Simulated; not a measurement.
# AlAs: the cost of one run

Method: DFT LDA, scalar-relativistic, plane waves, PAW.

3 further runs of the same task are left out: 3 that didn't finish.

## (1) The structure to begin with

Symmetry: P6_3mc, No. 186, hexagonal system. Conventional cell: a = 4.002 Å, b = 4.002 Å, c = 6.578 Å, α = 90.00°, β = 90.00°, γ = 120.00°. Al (site symmetry 3m) is surrounded by 4 As at 2.45 to 2.46 Å. Around As (site symmetry 3m) lie 4 Al at 2.45 to 2.46 Å.

Coordinates:

```cif
data_structure
_symmetry_space_group_name_H-M 'P6_3mc'
_symmetry_Int_Tables_number 186
_cell_length_a 4.0024
_cell_length_b 4.0024
_cell_length_c 6.5778
_cell_angle_alpha 90.000
_cell_angle_beta 90.000
_cell_angle_gamma 120.000
_cell_volume 91.25
loop_
_atom_site_label
_atom_site_type_symbol
_atom_site_symmetry_multiplicity
_atom_site_Wyckoff_symbol
_atom_site_fract_x
_atom_site_fract_y
_atom_site_fract_z
_atom_site_occupancy
Al1 Al 2 b 0.33333 0.66667 0.00068 1
As1 As 2 b 0.33333 0.66667 0.37532 1
```

The structure comes from the Materials Project (structure only).

## (2) Probe: one point at the start

Input file input.yaml:

```yaml
crystal:
  lattice:
    - [4.002394052, 0.0, 0.0]
    - [-2.001197026, 3.466174925, 0.0]
    - [0.0, 0.0, 6.577805]
  atoms:
    - { symbol: Al, position: [0.33333333, 0.66666667, 0.000683] }
    - { symbol: Al, position: [0.66666667, 0.33333333, 0.500683] }
    - { symbol: As, position: [0.33333333, 0.66666667, 0.375317] }
    - { symbol: As, position: [0.66666667, 0.33333333, 0.875317] }
basis:
  ecutwfc: 420
kpoints:
  mp_grid: { grid: [6, 6, 4] }
hamiltonian:
  xc: lda
scf:
  occupations: { method: gaussian, width: 0.1 }
output:
  forces: true
  stress: true
  eigenvalues: true
```

On the command line:

```console
$ dft run input.yaml --threads 1 --pin off --max-ram 2560MiB --backend cpu --events-out ev --progress --plain --runs-dir out
```

What time and memory should one allow on 1 thread of Intel Xeon at 2.50GHz (Skylake/Cascade Lake), shared host?

About 5.1 s, with a peak of 0.33 GiB.
